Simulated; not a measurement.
# ZrO2: response to strain, part 2 of 2

ZrO2 is deformed so: equal xy, yz and zx engineering shear strains of -3 %. What stress and forces result, by LAPW, PAW and all-electron datasets made for the crystal?

DFT PBEsol; a database cell (COD). «Crystal datasets» are all-electron PAW datasets made for this crystal.

## (5) All-electron PAW on datasets made for the crystal

input.yaml reads:

```yaml
crystal:
  lattice:
    - [3.5961, -0.0539415, -0.0539415]
    - [-0.0539415, 3.5961, -0.0539415]
    - [-0.077655, -0.077655, 5.177]
  atoms:
    - { symbol: Zr, position: [0.0, 0.0, 0.0] }
    - { symbol: Zr, position: [0.5, 0.5, 0.5] }
    - { symbol: O, position: [0.0, 0.5, 0.203] }
    - { symbol: O, position: [0.0, 0.5, 0.703] }
    - { symbol: O, position: [0.5, 0.0, 0.297] }
    - { symbol: O, position: [0.5, 0.0, 0.797] }
kpoints:
  mp_grid: { grid: [6, 6, 4] }
scf:
  occupations: { method: fermi_dirac, width: 0.01 }
hamiltonian:
  xc: pbesol
  pseudopotentials: { kind: all_electron, datasets: crystal }
output:
  forces: true
  stress: true
  eigenvalues: true
  efg: { contact_densities: true }
```

Run with:

```sh
dft run input.yaml --threads 2 --pin off --max-ram 8192MiB --backend cpu --events-out ev --progress --plain --runs-dir out
```

Log:

```text
hamiltonian.pseudopotentials.datasets: crystal makes datasets for this crystal and solves the spheres of its atoms anew in each pass: cutoff 400.0 eV, the density's 1600.0 eV; for an error of 0.50 meV an atom under PBE, 3.0 meV for the cell; an energy difference from a run of another recipe may be off by several times the error for the cell, under r2SCAN by more, where some 0.1 meV an atom stays at smaller errors; O in spheres of 0.979 Å, 6 of its electrons in bands; Zr in spheres of 1.074 Å, 12 of its electrons in bands
Zr: output.efg is read without spin–orbit coupling, which moves field gradients at and beside such atoms by some per cent and up to a factor of two; PAW files take it under magnetization.noncollinear and magnetization.spin_orbit
Engine: dft
Pseudopotentials: kind: all_electron
Pseudopotential: Zr, paw, valence charge 12, recommended cutoff 400 eV (normal), Koelling and Harmon's equation, gaussian nucleus
Pseudopotential: O, paw, valence charge 6, recommended cutoff 400 eV (normal), Koelling and Harmon's equation, gaussian nucleus
Functional definition: PBEsol
  exchange = pbesol_x
  correlation = pbesol_c
Crystal: 6 atoms, lattice volume = 66.903 Å³
Basis set: ecut = 400 eV, 1207 PW (Γ), exchange–correlation on 48×48×72 points (8 copies of the dense FFT grid, shifted against one another)
Bands: 30, of which v1, the nominal top of the filled ones, is band 24 counted from 1 (23 counted from 0)
Symmetry: 4 space group operations
Space group: C2/c (ITA 15), of the structure as read, at distance tolerance 4.1e-5 Å
k-points: 47 of 144
Non-local potential: Zr, projectors of the file, l = 0: 2, l = 1: 2, l = 2: 1
Non-local potential: O, projectors of the file, l = 0: 1, l = 1: 2
PAW form: soft (Blöchl's): semilocal exchange-correlation on the pseudo side does not see the compensation charge
PAW one-centre angular grid: Zr, 590 points (default); XC on its mesh's 1809 points in the sphere
PAW one-centre angular grid: O, 110 points (default); XC on its mesh's 1937 points in the sphere
Initial density: superposition of atomic densities (neutral atoms: chi_scale 0, normalization atom)
Initial wavefunctions: pseudopotential atomic-orbital guess
Functional: x = pbesol(κ = 0.804, μ = 0.12345679012345678), c = pbesol(β = 0.046)
iter 1 solved again at ethr=5.80e-2 eV; its pass at ethr=1.00e-1 eV (dr2=2.78e1 eV) is discarded
SCF iter   1: F=—  HF=-203928.959055 eV  |F-HF|=—  |Δ(HF+E_count)|=         —  Δρ=1.99e-1  dr2=2.75e1  ethr=5.80e-2  ⟨swp⟩=2.0  Hψ=6860  notcnv=0
preconditioner: auto → Resta (q_TF=auto, 2.581 Å⁻¹)  ε∞=3.7  [insulator: Δε(μ)=7.165 eV  Ē_g=18.368 eV  σ=0.010 eV  W_gap=1.00  n_scr=20 (ndim 8)  ℏωp=30.1 eV  f_vac=0.000  D(μ)=0.00/eV (n_scr^D=0)  ε∞_Penn≈3.7]
iter 2 solved again at ethr=1.90e-3 eV; its pass at ethr=5.74e-2 eV (dr2=9.13e-1 eV) is discarded
SCF iter   2: F=—  HF=-203922.035952 eV  |F-HF|=—  |Δ(HF+E_count)|=    6.92e0  Δρ=5.87e-2  dr2=9.09e-1  ethr=1.90e-3  ⟨swp⟩=3.3  Hψ=6975  notcnv=0  defer=8
SCF iter   3: F=—  HF=-203921.767243 eV  |F-HF|=—  |Δ(HF+E_count)|=   2.69e-1  Δρ=2.83e-2  dr2=3.22e-1  ethr=1.89e-3  ⟨swp⟩=2.2  Hψ=2830  notcnv=0  defer=7
SCF iter   4: F=—  HF=-203921.709819 eV  |F-HF|=—  |Δ(HF+E_count)|=   5.74e-2  Δρ=4.49e-3  dr2=1.23e-2  ethr=6.70e-4  ⟨swp⟩=3.8  Hψ=3152  notcnv=0  defer=30
SCF iter   5: F=—  HF=-203921.715631 eV  |F-HF|=—  |Δ(HF+E_count)|=   5.81e-3  Δρ=1.59e-3  dr2=1.58e-3  ethr=2.57e-5  ⟨swp⟩=4.9  Hψ=4143  notcnv=1  defer=50
SCF iter   6: F=—  HF=-203921.715694 eV  |F-HF|=—  |Δ(HF+E_count)|=   6.31e-5  Δρ=3.93e-4  dr2=1.28e-4  ethr=3.30e-6  ⟨swp⟩=4.0  Hψ=3945  notcnv=0  defer=20
SCF iter   7: F=—  HF=-203921.715762 eV  |F-HF|=—  |Δ(HF+E_count)|=   6.77e-5  Δρ=7.76e-5  dr2=5.65e-6  ethr=2.66e-7  ⟨swp⟩=3.2  Hψ=3084  notcnv=0  defer=14
SCF iter   8: F=—  HF=-203921.715764 eV  |F-HF|=—  |Δ(HF+E_count)|=   2.11e-6  Δρ=3.49e-5  dr2=8.73e-7  ethr=1.18e-8  ⟨swp⟩=3.2  Hψ=3067  notcnv=0  defer=7
SCF iter   9: F=-203921.715764 eV  HF=-203921.715764 eV  |F-HF|=1.78e-8  |Δ(HF+E_count)|=   6.60e-8  Δρ=6.63e-6  dr2=2.81e-8  ethr=1.82e-9  ⟨swp⟩=4.0  Hψ=3238  notcnv=0  defer=2
SCF 1 converged in 9 iterations: F = -203921.715768 eV  dr2 = 2.81e-8
  Residual-converged pass: ⟨swp⟩=4.8  Hψ=4268  notcnv=0  max |occ|·‖R‖ = 6.6e-6 eV (tolerance 6.7e-6 eV)  dr2=3.14e-8  dr2_onsite=1.15e-8  max |Δocc| = 0.0e0
SCF converged after 9 iterations
Free energy (F): -203921.715768 eV
Harris-Foulkes:  -203921.715768 eV  (|F-HF|=1.78e-8)
Internal energy: -203921.715768 eV  (E = F + TS)
E sigma→0 (E₀):  -203921.715768 eV
Past the cutoff: the bands carry plane waves up to 1.75 times it, of which those up to 1.5 times it add -0.000122 eV an atom, each by itself; the spheres take 0.000134 eV an atom off the energy for waves past 1.75 times it
By the cutoff:   a pressure is off by up to 0.006 GPa (1.2 times the spheres' own share and the shells' term, over an atom's volume, and 0.004 GPa: a bound that held against runs at twice the plane waves)
Past the cutoffs: a stress includes 0.0018 GPa for waves and charges beyond them, in addition to the slope of what the spheres take
In the spheres:  the bands' charges fall short by 1.4e-6 e at most (sound up to 1e-3)
Fermi energy:    14.439335 eV
--- Per-component energies (eV) ---
  The terms above E_closure are by the made datasets' own strengths, without shells solved beside the bands.
--- Forces (eV/Å), atoms counted from 1 ---
  atom   1  Zr     0.29267957    -0.29267957     0.00000000
  atom   2  Zr    -0.29267957     0.29267957    -0.00000000
  atom   3  O     -0.10305783     0.21620234    -0.06202123
  atom   4  O      0.21620234    -0.10305783    -0.06202123
  atom   5  O      0.10305783    -0.21620234     0.06202123
  atom   6  O     -0.21620234     0.10305783     0.06202123
  max |Σ_I F_I| component: 2.78e-17 eV/Å
--- Stress (GPa, compression-positive) ---
       -1.822277       5.220166       2.711202
        5.220166      -1.822277       2.711202
        2.711202       2.711202      -0.815822
  P = ⅓ Tr σ = -1.4868 GPa (-14.868 kbar)
--- PAW observables at the nuclei: V_zz in 10²¹ V/m², potentials from the cell's mean, atoms counted from 1 ---
  atom   1  Zr V_zz =    +6.233451   η = 0.2700   by run symmetry: allowed
            electrostatic potential = -5924.550695 V   contact ρ = 489782.254634 e/Å³
  atom   2  Zr V_zz =    +6.233451   η = 0.2700   by run symmetry: allowed
            electrostatic potential = -5924.550695 V   contact ρ = 489782.254634 e/Å³
  atom   3  O  V_zz =    +1.153415   η = 0.7042   by run symmetry: allowed
            electrostatic potential = -627.378147 V   contact ρ = 2143.733786 e/Å³
  atom   4  O  V_zz =    +1.153415   η = 0.7042   by run symmetry: allowed
            electrostatic potential = -627.378147 V   contact ρ = 2143.733786 e/Å³
  atom   5  O  V_zz =    +1.153415   η = 0.7042   by run symmetry: allowed
            electrostatic potential = -627.378147 V   contact ρ = 2143.733786 e/Å³
  atom   6  O  V_zz =    +1.153415   η = 0.7042   by run symmetry: allowed
            electrostatic potential = -627.378147 V   contact ρ = 2143.733786 e/Å³
--- Band table (eV; the first three rows and the last of 47) ---
  k-point 0: bands = ["-34.8192", "-34.7608", "-13.4602", "-12.9028", "-12.8692", "-12.7530", "-12.7333", "-12.7269", "-5.0822", "-3.8145", "-3.1022", "-2.7916", "7.3660", "7.7265", "7.8676", "7.8901", "9.8728", "10.0659", "10.9887", "11.3258", "11.9044", "12.2408", "12.3419", "12.4600", "16.3799", "16.8506", "17.5524"]
  k-point 1: bands = ["-34.8107", "-34.7694", "-13.3688", "-12.8784", "-12.8710", "-12.8486", "-12.7585", "-12.7479", "-4.8082", "-3.6806", "-3.4251", "-2.9538", "7.8797", "8.0217", "8.0854", "8.3106", "9.2802", "9.4818", "10.9682", "11.4687", "11.5063", "11.7250", "12.3233", "12.4839", "16.5490", "17.0675", "17.5748"]
  k-point 2: bands = ["-34.7900", "-34.7900", "-13.1328", "-13.1328", "-12.8196", "-12.8196", "-12.7978", "-12.7978", "-4.1368", "-4.1368", "-3.3344", "-3.3344", "8.4763", "8.4763", "8.6933", "8.6933", "9.2620", "9.2620", "9.7614", "9.7614", "11.9136", "11.9136", "12.4653", "12.4653", "16.9829", "16.9829", "17.5672"]
  k-point 46: bands = ["-34.7556", "-34.7556", "-13.2556", "-13.2556", "-13.2524", "-13.2524", "-12.9025", "-12.9025", "-3.3266", "-3.3266", "-3.1972", "-3.1972", "8.1373", "8.1373", "8.4655", "8.4655", "10.5382", "10.5382", "10.6427", "10.6427", "11.0886", "11.0886", "12.4433", "12.4433", "17.5862", "17.5862", "18.0056"]
```

Wall time 10 s (2 threads of Intel Xeon Platinum 8488C (Sapphire Rapids), shared host); peak memory 0.73 GiB.

This run gives: pressure -1.49 GPa; gap on the k mesh 3.90 eV; largest force 0.414 eV/Å; Vzz Zr1 6.23 (η = 0.27), O3 1.15 (η = 0.70) (10²¹ V/m²).

## (6) Side by side

Stress (GPa, compression positive):

```
          method     xx     yy     zz    yz    xz    xy
            LAPW  -1.83  -1.83  -0.82  2.71  2.71  5.22
             PAW  -1.79  -1.79  -0.81  2.72  2.72  5.22
crystal datasets  -1.82  -1.82  -0.82  2.71  2.71  5.22
```

Forces (eV/Å):

```
atom  LAPW x  LAPW y  LAPW z   PAW x   PAW y   PAW z  crystal datasets x  crystal datasets y  crystal datasets z
 Zr1   0.293  -0.293   0.000   0.295  -0.295   0.000               0.293              -0.293               0.000
 Zr2  -0.293   0.293   0.000  -0.295   0.295   0.000              -0.293               0.293               0.000
  O3  -0.103   0.216  -0.062  -0.103   0.218  -0.058              -0.103               0.216              -0.062
  O4   0.216  -0.103  -0.062   0.218  -0.103  -0.058               0.216              -0.103              -0.062
  O5   0.103  -0.216   0.062   0.103  -0.218   0.058               0.103              -0.216               0.062
  O6  -0.216   0.103   0.062  -0.218   0.103   0.058              -0.216               0.103               0.062
```

| method | pressure (GPa) | gap on the k mesh (eV) | largest force (eV/Å) | Vzz Zr1 (10²¹ V/m²) | Vzz O3 (10²¹ V/m²) | SCF cycles, all passes |
| --- | --- | --- | --- | --- | --- | --- |
| LAPW | -1.49 | 3.90 | 0.414 | – | – | 10 |
| PAW | -1.46 | 3.90 | 0.417 | 6.18 | 1.15 | 6 |
| crystal datasets | -1.49 | 3.90 | 0.414 | 6.23 | 1.15 | 9 |

## (7) Outcome

What follows sums up all 2 parts.

```
                                 quantity                                              value
                                 pressure  LAPW -1.49, PAW -1.46, crystal datasets -1.49 GPa
largest shear or deviatoric stress (LAPW)                                           5.22 GPa
```

The largest part of the stress beyond the pressure is 5.22 GPa in size, in the xy component; the atoms are carried along and not relaxed. No run of the undeformed cell stands beside it, so the pressure holds what the given cell had before the change. PAW: stress within 0.04 GPa of LAPW, forces within 4 meV/Å. Crystal datasets: stress within 0.01 GPa of LAPW, forces within 1 meV/Å.
